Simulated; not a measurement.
# PtI4: a trial structure relaxed, part 2 of 3

Where does PtI4 go from the start given, structure listed in a database for this formula (Pbca, No. 61)?

DFT PBE, scalar-relativistic, plane waves, PAW. Earlier steps stand in the parts before.

## 3. Full relaxation

Edit input.yaml of step 2 so:

```diff
@@ -49,3 +49,3 @@
 kpoints:
-  mp_grid: { grid: [4, 2, 1] }
+  mp_grid: { grid: [4, 2, 2] }
 hamiltonian:
@@ -53,4 +53,3 @@
 scf:
-  occupations: { method: gaussian, width: 0.1 }
-  lower_state_search: "off"
+  occupations: { method: gaussian, width: 0.02 }
 output:
@@ -59 +58,6 @@
   eigenvalues: true
+relax:
+  adjacent_minimum: "off"
+  f_tol: 0.01
+  max_steps: 80
+  cell: { stress_tol: 0.05 }
```

On the command line:

```bash
> dft run input.yaml --threads 4 --pin off --max-ram 10240MiB --backend cpu --events-out ev --progress --plain --runs-dir out
```

Standard output:

```text
Warning: RAYON_NUM_THREADS=4 ignored (pool sized by the plan → 4); use --threads N
Engine: dft, x86_64-unknown-linux-gnu
Pseudopotentials: kind: paw
Pseudopotential: Pt, paw, valence charge 18, recommended cutoff 420 eV (normal), Pt.paw
Pseudopotential: I, paw, valence charge 17, recommended cutoff 420 eV (normal), I.paw
Functional definition: PBE
  parameter kappa = 0.804
  parameter beta = 0.06672455060314922
  exchange = pbe_x(kappa = kappa, mu = beta*pi^2/3)
  correlation = pbe_c(beta = beta)
Crystal: 40 atoms, lattice volume = 1478.107 Å³
Basis set: ecut = 420 eV, 28903 PW (Γ), exchange–correlation on 96×180×216 points (8 copies of the dense FFT grid, shifted against one another)
Bands: 413, of which v1, the nominal top of the filled ones, is band 344 counted from 1 (343 counted from 0)
Symmetry: 8 space group operations
Space group: Pbca (ITA 61), of the structure as read, at distance tolerance 1.1e-4 Å
k-points: 12 of 16
Non-local potential: Pt, projectors of the file, l = 0: 3, l = 1: 2, l = 2: 2, l = 3: 1
Non-local potential: I, projectors of the file, l = 0: 2, l = 1: 2, l = 2: 2, l = 3: 2
PAW form: soft (Blöchl's): semilocal exchange-correlation on the pseudo side does not see the compensation charge
PAW one-centre angular grid: Pt, 590 points (default); XC on 64 Gauss nodes
PAW one-centre angular grid: I, 590 points (default); XC on 64 Gauss nodes
Initial density: superposition of atomic densities (neutral atoms: chi_scale 0, normalization atom), corrected by the library's trained network
Initial wavefunctions: pseudopotential atomic-orbital guess
Functional: x = pbe(κ = 0.804, μ = 0.2195149727645171), c = pbe(β = 0.06672455060314922)
SCF iter   1: F=—  HF=-340602.490434 eV  |F-HF|=—  |Δ(HF+E_count)|=         —  Δρ=2.35e-3  dr2=8.01e-2  ethr=1.77e-3  ⟨swp⟩=6.0  Hψ=18228  notcnv=0  defer=539
preconditioner: auto → Resta (q_TF=auto, 2.402 Å⁻¹)  ε∞=3.9  [insulator: Δε(μ)=0.791 eV  Ē_g=9.824 eV  σ=0.020 eV  W_gap=1.00  n_scr=350 (ndim 8)  ℏωp=16.8 eV  f_vac=0.134  D(μ)=0.00/eV (n_scr^D=0)  ε∞_Penn≈3.9]
SCF iter   2: F=—  HF=-340602.493787 eV  |F-HF|=—  |Δ(HF+E_count)|=   3.35e-3  Δρ=1.25e-3  dr2=2.67e-2  ethr=1.16e-5  ⟨swp⟩=2.0  Hψ=7643  notcnv=0  defer=709
SCF iter   3: F=—  HF=-340602.493384 eV  |F-HF|=—  |Δ(HF+E_count)|=   4.04e-4  Δρ=6.75e-4  dr2=8.95e-3  ethr=3.88e-6  ⟨swp⟩=2.2  Hψ=5809  notcnv=0  defer=709
SCF iter   4: F=—  HF=-340602.493213 eV  |F-HF|=—  |Δ(HF+E_count)|=   1.71e-4  Δρ=1.56e-4  dr2=4.12e-4  ethr=1.30e-6  ⟨swp⟩=2.0  Hψ=5687  notcnv=0  defer=709
SCF iter   5: F=—  HF=-340602.493390 eV  |F-HF|=—  |Δ(HF+E_count)|=   1.77e-4  Δρ=6.17e-5  dr2=7.92e-5  ethr=5.99e-8  ⟨swp⟩=2.0  Hψ=6065  notcnv=0  defer=709
SCF iter   6: F=—  HF=-340602.494267 eV  |F-HF|=—  |Δ(HF+E_count)|=   8.77e-4  Δρ=1.77e-5  dr2=6.92e-6  ethr=1.15e-8  ⟨swp⟩=2.0  Hψ=5746  notcnv=0  defer=709
SCF iter   7: F=—  HF=-340602.494274 eV  |F-HF|=—  |Δ(HF+E_count)|=   6.80e-6  Δρ=6.31e-6  dr2=1.04e-6  ethr=1.01e-9  ⟨swp⟩=3.0  Hψ=7991  notcnv=0  defer=709
SCF iter   8: F=-340602.494274 eV  HF=-340602.494274 eV  |F-HF|=7.31e-8  |Δ(HF+E_count)|=   8.83e-7  Δρ=1.81e-6  dr2=6.95e-8  ethr=1.45e-11  ⟨swp⟩=14.9  Hψ=30818  notcnv=0
SCF 1 converged in 8 iterations: F = -340602.494274 eV  dr2 = 6.95e-8
relax step   1: F+E_penalty+E_count = -340602.49427447 eV  Δ(F+E_penalty+E_count) = +0.000e0 eV  max|allowed force component| = 1.477e-1 eV/Å  Δτ_max = 0.0000 Å  P = +0.957 GPa  Ω = 1478.107 Å³  (8 SCF iters, dr2 threshold 1.00e-7 eV, accepted)
[... from here on, the SCF cycles and remarks between the steps are left out ...]
relax step   2: F+E_penalty+E_count = -340602.61169573 eV  Δ(F+E_penalty+E_count) = -1.174e-1 eV  max|allowed force component| = 1.291e-1 eV/Å  Δτ_max = 0.1660 Å  P = -0.419 GPa  Ω = 1608.869 Å³  energy of the carried Pulay correction = -1.741e-2 eV  (8 SCF iters, dr2 threshold 2.74e-6 eV, accepted)
relax step   3: F+E_penalty+E_count = -340602.71947232 eV  Δ(F+E_penalty+E_count) = -1.078e-1 eV  max|allowed force component| = 5.544e-2 eV/Å  Δτ_max = 0.0278 Å  P = -0.101 GPa  Ω = 1582.549 Å³  energy of the carried Pulay correction = -1.403e-2 eV  (6 SCF iters, dr2 threshold 2.00e-6 eV, accepted)
relax step   4: F+E_penalty+E_count = -340602.74198920 eV  Δ(F+E_penalty+E_count) = -2.252e-2 eV  max|allowed force component| = 2.722e-2 eV/Å  Δτ_max = 0.0385 Å  P = +0.079 GPa  Ω = 1586.734 Å³  energy of the carried Pulay correction = -1.457e-2 eV  (8 SCF iters, dr2 threshold 1.92e-7 eV, accepted)
relax step   5: F+E_penalty+E_count = -340602.70613925 eV  Δ(F+E_penalty+E_count) = +3.585e-2 eV  max|allowed force component| = 9.001e-2 eV/Å  Δτ_max = 0.0559 Å  P = -0.049 GPa  Ω = 1612.415 Å³  energy of the carried Pulay correction = -1.787e-2 eV  (9 SCF iters, dr2 threshold 4.63e-8 eV, rejected (line search))
relax step   6: F+E_penalty+E_count = -340602.74878613 eV  Δ(F+E_penalty+E_count) = -6.797e-3 eV  max|allowed force component| = 1.188e-2 eV/Å  Δτ_max = 0.0208 Å  P = +0.003 GPa  Ω = 1598.644 Å³  energy of the carried Pulay correction = -1.611e-2 eV  (11 SCF iters, accepted)
relax step   7: F+E_penalty+E_count = -340602.75011428 eV  Δ(F+E_penalty+E_count) = -1.328e-3 eV  max|allowed force component| = 1.030e-2 eV/Å  Δτ_max = 0.0279 Å  P = +0.027 GPa  Ω = 1611.517 Å³  energy of the carried Pulay correction = -1.775e-2 eV  (9 SCF iters, dr2 threshold 8.81e-9 eV, accepted)
relax step   8: F+E_penalty+E_count = -340602.75002885 eV  Δ(F+E_penalty+E_count) = +8.543e-5 eV  max|allowed force component| = 1.456e-2 eV/Å  Δτ_max = 0.0074 Å  P = +0.001 GPa  Ω = 1616.446 Å³  energy of the carried Pulay correction = -1.838e-2 eV  (8 SCF iters, dr2 threshold 6.63e-9 eV, accepted)
relax step   9: F+E_penalty+E_count = -340602.75022370 eV  Δ(F+E_penalty+E_count) = -1.949e-4 eV  max|allowed force component| = 3.577e-3 eV/Å  Δτ_max = 0.0053 Å  P = +0.004 GPa  Ω = 1618.237 Å³  energy of the carried Pulay correction = -1.861e-2 eV  (7 SCF iters, dr2 threshold 1.32e-8 eV, accepted)
relax step  10: F+E_penalty+E_count = -340602.76681243 eV  Δ(F+E_penalty+E_count) = -1.659e-2 eV  max|allowed force component| = 3.616e-3 eV/Å  Δτ_max = 0.0000 Å  P = +0.003 GPa  Ω = 1618.237 Å³  stress off target by 1.49e-2 GPa  SCF on the basis re-selected at this cell (its energy is not comparable with the rows above)  (10 SCF iters)
basis re-selected at this cell: Δ(F+E_penalty+E_count) = -1.659e-2 eV, ΔP = -0.001 GPa vs the last step (what re-selecting the basis moved, of the pressure what is left beyond the Pulay correction that the steps carried, after the strain that the cell walked since its last selection, with what the two solves' SCF thresholds leave and, on support functions, any second-order correction that the steps lacked; it is no measure of the basis error at this ecutwfc). The dense FFT grid was sized anew with the basis: this SCF ran on 48×96×120 points, the steps before it on 48×90×108, so part of this shift can come from that change (see relax.cell in the input reference). This SCF's stress stands 1.49e-2 GPa from its target on what of the cell is left free (relax.cell.stress_tol is 5.00e-2 GPa) and its largest allowed force component is 3.62e-3 eV/Å (relax.f_tol is 1.00e-2 eV/Å): within both
SCF converged after 10 iterations
Free energy (F): -340602.766812 eV
Harris-Foulkes:  -340602.766812 eV  (|F-HF|=0.00e0)
Internal energy: -340602.766812 eV  (E = F + TS)
E sigma→0 (E₀):  -340602.766812 eV
Fermi energy:    5.773408 eV
--- Per-component energies (eV) ---
  E_band       = -16061.041082
  E_kinetic    = 11118.909328
  E_local      = -104307.611575  (includes V_loc(G=0)·N_el)
  E_nonlocal   = -1328.549549
  E_hartree    = 50277.685255
  E_xc         = -6174.463346
  E_vxc        = -6512.297884  (∫ρ·V_xc dr)
  E_paw        = -229723.437097  (= ΣΔE_a)
  E_vpaw       = -15586.861549  (= ΣTr[D̂ρ^β])
  E_aug_tail   = 0.001216  (compensation charges beyond the density's cutoff)
  E_ewald      = -60465.301044
  E_smearing   = -0.000000  (= −TS)
  E_closure    = -0.000000  (closes the sum)
  Σ components = -340602.766812   (vs F -340602.766812, Δ=0.00e0)
--- Forces (eV/Å), atoms counted from 1 ---
  atom   1  Pt     0.00124363    -0.00062505     0.00361588
  atom   2  Pt     0.00124363     0.00062505    -0.00361588
  atom   3  Pt    -0.00124363    -0.00062505     0.00361588
  atom   4  Pt    -0.00124363     0.00062505    -0.00361588
  atom   5  Pt    -0.00124363    -0.00062505    -0.00361588
  atom   6  Pt     0.00124363     0.00062505     0.00361588
  atom   7  Pt    -0.00124363     0.00062505     0.00361588
  atom   8  Pt     0.00124363    -0.00062505    -0.00361588
  atom   9  I      0.00089557    -0.00037969     0.00120997
  atom  10  I     -0.00028883     0.00236027    -0.00109192
  atom  11  I      0.00053510    -0.00035498    -0.00214730
  atom  12  I      0.00028883    -0.00236027    -0.00109192
  atom  13  I     -0.00089557    -0.00037969     0.00120997
  atom  14  I     -0.00048694    -0.00127451    -0.00119823
  atom  15  I      0.00048694     0.00127451    -0.00119823
  atom  16  I      0.00028883    -0.00236027     0.00109192
  atom  17  I     -0.00048694     0.00127451    -0.00119823
  atom  18  I     -0.00053510     0.00035498    -0.00214730
  atom  19  I     -0.00048694     0.00127451     0.00119823
  atom  20  I      0.00048694    -0.00127451    -0.00119823
  atom  21  I     -0.00028883     0.00236027     0.00109192
  atom  22  I     -0.00053510     0.00035498     0.00214730
  atom  23  I     -0.00028883    -0.00236027     0.00109192
  atom  24  I     -0.00053510    -0.00035498    -0.00214730
  atom  25  I      0.00053510     0.00035498    -0.00214730
  atom  26  I     -0.00048694    -0.00127451     0.00119823
  atom  27  I      0.00053510     0.00035498     0.00214730
  atom  28  I      0.00089557     0.00037969     0.00120997
  atom  29  I      0.00089557    -0.00037969    -0.00120997
  atom  30  I     -0.00028883    -0.00236027    -0.00109192
  atom  31  I     -0.00089557     0.00037969    -0.00120997
  atom  32  I      0.00048694     0.00127451     0.00119823
  atom  33  I     -0.00089557     0.00037969     0.00120997
  atom  34  I      0.00028883     0.00236027     0.00109192
  atom  35  I     -0.00053510    -0.00035498     0.00214730
  atom  36  I      0.00089557     0.00037969    -0.00120997
  atom  37  I      0.00048694    -0.00127451     0.00119823
  atom  38  I      0.00053510    -0.00035498     0.00214730
  atom  39  I      0.00028883     0.00236027    -0.00109192
  atom  40  I     -0.00089557    -0.00037969    -0.00120997
  max |Σ_I F_I| component: 2.39e-18 eV/Å
--- Stress (GPa, compression-positive) ---
       -0.005026       0.000000      -0.000000
        0.000000       0.014928      -0.000000
       -0.000000      -0.000000       0.000284
  P = ⅓ Tr σ = 0.0034 GPa (0.034 kbar)
--- Band table (eV; the first three rows and the last of 12) ---
  k-point 0: bands = ["-93.1996", "-93.1996", "-93.1996", "-93.1996", "-93.1996", "-93.1996", "-93.1996", "-93.1996", "-47.4989", "-47.4989", "-47.4989", "-47.4989", "-47.4979", "-47.4979", "-47.4979", "-47.4979", "-47.4590", "-47.4590", "-47.4590", "-47.4590", "-47.4589", "-47.4589", "-47.4589", "-47.4589", "-47.2816", "-47.2816", "-47.2816", "-47.2816", "-47.2816", "-47.2816", "-47.2816", "-47.2816", "-39.8947", "-39.8947", "-39.8947", "-39.8947", "-39.8946", "-39.8946", "-39.8946", "-39.8946", "-39.8937", "-39.8937", "-39.8937", "-39.8937", "-39.8934", "-39.8934", "-39.8934", "-39.8934", "-39.7057", "-39.7057", "-39.7057", "-39.7057", "-39.7056", "-39.7056", "-39.7056", "-39.7056", "-39.6682", "-39.6682", "-39.6682", "-39.6682", "-39.6682", "-39.6682", "-39.6682", "-39.6682", "-39.6182", "-39.6182", "-39.6182", "-39.6182", "-39.6181", "-39.6181", "-39.6181", "-39.6181", "-39.5880", "-39.5880", "-39.5880", "-39.5880", "-39.5878", "-39.5878", "-39.5878", "-39.5878", "-39.5790", "-39.5790", "-39.5790", "-39.5790", "-39.5789", "-39.5789", "-39.5789", "-39.5789", "-39.4349", "-39.4349", "-39.4349", "-39.4349", "-39.4349", "-39.4349", "-39.4349", "-39.4349", "-39.3585", "-39.3585", "-39.3585", "-39.3585", "-39.3584", "-39.3584", "-39.3584", "-39.3584", "-39.3288", "-39.3288", "-39.3288", "-39.3288", "-39.3287", "-39.3287", "-39.3287", "-39.3287", "-39.1261", "-39.1261", "-39.1261", "-39.1261", "-39.1261", "-39.1261", "-39.1260", "-39.1260", "-39.0921", "-39.0921", "-39.0921", "-39.0921", "-39.0921", "-39.0921", "-39.0921", "-39.0921", "-39.0117", "-39.0117", "-39.0117", "-39.0117", "-39.0116", "-39.0116", "-39.0116", "-39.0116", "-38.8632", "-38.8632", "-38.8632", "-38.8632", "-38.8632", "-38.8632", "-38.8632", "-38.8632", "-38.8593", "-38.8593", "-38.8593", "-38.8593", "-38.8593", "-38.8593", "-38.8593", "-38.8593", "-38.8502", "-38.8502", "-38.8501", "-38.8501", "-38.8501", "-38.8501", "-38.8501", "-38.8501", "-38.7715", "-38.7715", "-38.7715", "-38.7715", "-38.7715", "-38.7715", "-38.7715", "-38.7715", "-38.7599", "-38.7599", "-38.7599", "-38.7599", "-38.7599", "-38.7599", "-38.7599", "-38.7599", "-38.4699", "-38.4699", "-38.4699", "-38.4699", "-38.4699", "-38.4699", "-38.4699", "-38.4699", "-38.4698", "-38.4698", "-38.4698", "-38.4698", "-38.4696", "-38.4696", "-38.4696", "-38.4696", "-7.9318", "-7.8849", "-7.8838", "-7.8485", "-7.1903", "-7.1820", "-7.1785", "-7.1764", "-7.0570", "-7.0412", "-7.0040", "-6.9975", "-6.9880", "-6.9654", "-6.9439", "-6.9358", "-6.7458", "-6.7311", "-6.6183", "-6.6155", "-6.5859", "-6.5600", "-6.5576", "-6.5124", "-6.1105", "-6.0987", "-5.9885", "-5.9790", "-5.9776", "-5.9651", "-5.9552", "-5.9445", "-0.2631", "-0.2473", "-0.1315", "-0.1070", "0.2933", "0.3380", "0.4812", "0.5068", "0.5075", "0.5369", "0.5686", "0.5972", "0.7090", "0.7743", "0.8296", "0.8297", "0.8603", "0.8781", "1.0403", "1.0477", "1.1277", "1.1306", "1.1983", "1.2063", "1.2836", "1.3179", "1.3275", "1.3352", "1.3549", "1.3693", "1.4279", "1.4438", "1.4774", "1.4918", "1.5074", "1.5843", "1.6737", "1.7054", "1.7300", "1.7326", "1.8168", "1.8228", "1.8567", "1.8932", "1.9042", "1.9419", "1.9895", "2.1137", "2.1292", "2.1979", "2.2807", "2.2986", "2.7931", "2.8378", "2.8588", "2.8696", "2.9017", "2.9274", "2.9286", "2.9553", "3.1079", "3.1835", "3.2126", "3.2171", "3.2720", "3.3645", "3.3768", "3.4515", "3.4942", "3.5318", "3.5855", "3.6241", "3.7328", "3.7409", "3.7960", "3.8491", "3.9346", "3.9365", "3.9672", "3.9887", "4.0108", "4.0533", "4.0630", "4.0722", "4.0932", "4.1145", "4.1751", "4.3703", "4.3943", "4.4354", "4.4536", "4.4614", "4.4738", "4.5089", "4.5207", "4.5441", "4.5487", "4.6109", "4.6250", "4.6678", "4.6954", "4.7288", "4.7785", "4.7942", "4.8482", "4.8555", "4.8847", "4.9547", "4.9645", "5.0080", "5.0544", "5.0617", "5.1092", "5.1346", "5.1685", "5.1787", "5.1807", "5.1956", "5.2262", "5.3488", "6.1981", "6.2317", "6.2758", "6.2974", "6.3197", "6.3769", "6.3944", "6.5162", "6.5221", "6.5976", "6.5998", "6.7506", "6.7608", "6.7642", "6.8302", "7.0014", "8.9488", "9.0894", "9.1366", "9.3012", "9.3496", "9.8745", "10.1291", "10.2555", "10.9162", "10.9612", "11.0358", "11.1554", "11.1746", "11.3095", "11.3955", "11.4182", "11.5379", "11.6074", "11.6852", "11.6890", "11.7023", "11.7392", "11.7959", "11.8989", "11.9759", "12.0390", "12.1418", "12.1603", "12.1785", "12.1999", "12.2334", "12.2464", "12.2790", "12.3779", "12.4009", "12.4147", "12.4219", "12.4705", "12.5160", "12.5372", "12.6133", "12.6512", "12.7867", "12.7936", "12.8899", "12.9066", "12.9166", "12.9638", "12.9757", "13.0636", "13.1024", "13.1764", "13.2030"]
[... 3 lines left out ...]
--- Relaxed structure (9 steps of the walk, 8 accepted, 1 SCFs on fresh bases) ---
  F+E_penalty+E_count = -340602.76681243 eV   max|allowed force component| = 3.616e-3 eV/Å   (the final SCF, on the basis selected at the relaxed cell)
  cell:  # Å, volume = 1618.2366 Å³
    - [6.990197562167142, 7.649279168199052e-33, -3.135911383131412e-33]
    - [1.4777465017996023e-32, 14.302464256039489, 6.306008144041933e-17]
    - [-7.197568787029546e-33, 7.491989173628177e-17, 16.18608053989267]
  atoms:
    - { symbol: Pt, position: [0.5910970257998087, 0.685007458208607, 0.6893382449015822] }
    - { symbol: Pt, position: [0.09109702579980881, 0.814992541791393, 0.310661755098418] }
    - { symbol: Pt, position: [0.9089029742001911, 0.1850074582086071, 0.6893382449015822] }
    - { symbol: Pt, position: [0.4089029742001911, 0.3149925417913929, 0.310661755098418] }
    - { symbol: Pt, position: [0.4089029742001911, 0.1850074582086071, 0.8106617550984179] }
    - { symbol: Pt, position: [0.5910970257998087, 0.814992541791393, 0.18933824490158208] }
    - { symbol: Pt, position: [0.9089029742001911, 0.3149925417913929, 0.18933824490158208] }
    - { symbol: Pt, position: [0.09109702579980881, 0.685007458208607, 0.8106617550984179] }
    - { symbol: I, position: [0.22300113443425398, 0.42172895025647866, 0.1856766312804673] }
    - { symbol: I, position: [0.7558766635887878, 0.4270769239924784, 0.07370821979369802] }
    - { symbol: I, position: [0.5899442445139722, 0.2893576162428071, 0.6949648724774593] }
    - { symbol: I, position: [0.7441233364112122, 0.5729230760075217, 0.573708219793698] }
    - { symbol: I, position: [0.276998865565746, 0.9217289502564786, 0.1856766312804673] }
    - { symbol: I, position: [0.059774573243265586, 0.20355321306759827, 0.06911480831449776] }
    - { symbol: I, position: [0.44022542675673443, 0.7964467869324018, 0.5691148083144978] }
    - { symbol: I, position: [0.24412333641121198, 0.5729230760075217, 0.9262917802063021] }
    - { symbol: I, position: [0.059774573243265586, 0.29644678693240173, 0.5691148083144978] }
    - { symbol: I, position: [0.9100557554860276, 0.710642383757193, 0.19496487247745933] }
    - { symbol: I, position: [0.5597745732432655, 0.29644678693240173, 0.9308851916855023] }
    - { symbol: I, position: [0.44022542675673443, 0.7035532130675983, 0.06911480831449776] }
    - { symbol: I, position: [0.25587666358878797, 0.4270769239924784, 0.42629178020630204] }
    - { symbol: I, position: [0.4100557554860277, 0.710642383757193, 0.3050351275225407] }
    - { symbol: I, position: [0.25587666358878797, 0.07292307600752158, 0.9262917802063021] }
    - { symbol: I, position: [0.9100557554860276, 0.7893576162428071, 0.6949648724774593] }
    - { symbol: I, position: [0.5899442445139722, 0.21064238375719288, 0.19496487247745933] }
    - { symbol: I, position: [0.5597745732432655, 0.20355321306759827, 0.43088519168550227] }
    - { symbol: I, position: [0.08994424451397227, 0.21064238375719288, 0.3050351275225407] }
    - { symbol: I, position: [0.22300113443425398, 0.07827104974352131, 0.6856766312804673] }
    - { symbol: I, position: [0.7230011344342538, 0.42172895025647866, 0.3143233687195327] }
    - { symbol: I, position: [0.7558766635887878, 0.07292307600752158, 0.573708219793698] }
    - { symbol: I, position: [0.7769988655657459, 0.5782710497435214, 0.8143233687195326] }
    - { symbol: I, position: [0.9402254267567345, 0.7964467869324018, 0.9308851916855023] }
    - { symbol: I, position: [0.276998865565746, 0.5782710497435214, 0.6856766312804673] }
    - { symbol: I, position: [0.24412333641121198, 0.9270769239924785, 0.42629178020630204] }
    - { symbol: I, position: [0.4100557554860277, 0.7893576162428071, 0.8050351275225407] }
    - { symbol: I, position: [0.7230011344342538, 0.07827104974352131, 0.8143233687195326] }
    - { symbol: I, position: [0.9402254267567345, 0.7035532130675983, 0.43088519168550227] }
    - { symbol: I, position: [0.08994424451397227, 0.2893576162428071, 0.8050351275225407] }
    - { symbol: I, position: [0.7441233364112122, 0.9270769239924785, 0.07370821979369802] }
    - { symbol: I, position: [0.7769988655657459, 0.9217289502564786, 0.3143233687195327] }
```

It took 13 min on 4 threads of AMD EPYC 9R45 (Zen 5), shared host; peak memory 8.2 GiB.

Step by step:

| step | E - E(step 1) (eV/cell) | largest force component (eV/Å) | pressure (GPa) | volume (Å³) |
| --- | --- | --- | --- | --- |
| 1 | 0.0000 | 0.1477 | 0.96 | 1478.11 |
| 2 | -0.1174 | 0.1291 | -0.42 | 1608.87 |
| 3 | -0.2252 | 0.0554 | -0.10 | 1582.55 |
| 4 | -0.2477 | 0.0272 | 0.08 | 1586.73 |
| 5 | -0.2119 | 0.0900 | -0.05 | 1612.42 |
| 6 | -0.2545 | 0.0119 | 0.00 | 1598.64 |
| 7 | -0.2558 | 0.0103 | 0.03 | 1611.52 |
| 8 | -0.2558 | 0.0146 | 0.00 | 1616.45 |
| 9 | -0.2560 | 0.0036 | 0.00 | 1618.24 |
| 10 | -0.2725 | 0.0036 | 0.00 | 1618.24 |

Step 1 is the start. Step 10 repeats the geometry before it on a plane-wave basis chosen anew for that cell, so its energy need not be comparable with the rows above. Step 5 was tried and not accepted.

|  | before | after | change |
| --- | --- | --- | --- |
| a (Å) | 6.934 | 6.990 | +0.8 % |
| b (Å) | 13.395 | 14.302 | +6.8 % |
| c (Å) | 15.914 | 16.186 | +1.7 % |
| volume (Å³/atom) | 36.95 | 40.46 | +9.5 % |
| shortest distance (Å) | 2.664 | 2.675 | +0.4 % |
| space group (0.01 Å) | Pbca | Pbca | same |

The end holds layers, chains or molecules that no bond joins, and this functional has no dispersion term, so the space between them comes out too large.

Forces and stress were held to the start's 8 operations: a distortion of lower symmetry was not tested.

(Part 2 of 3 ends here.)
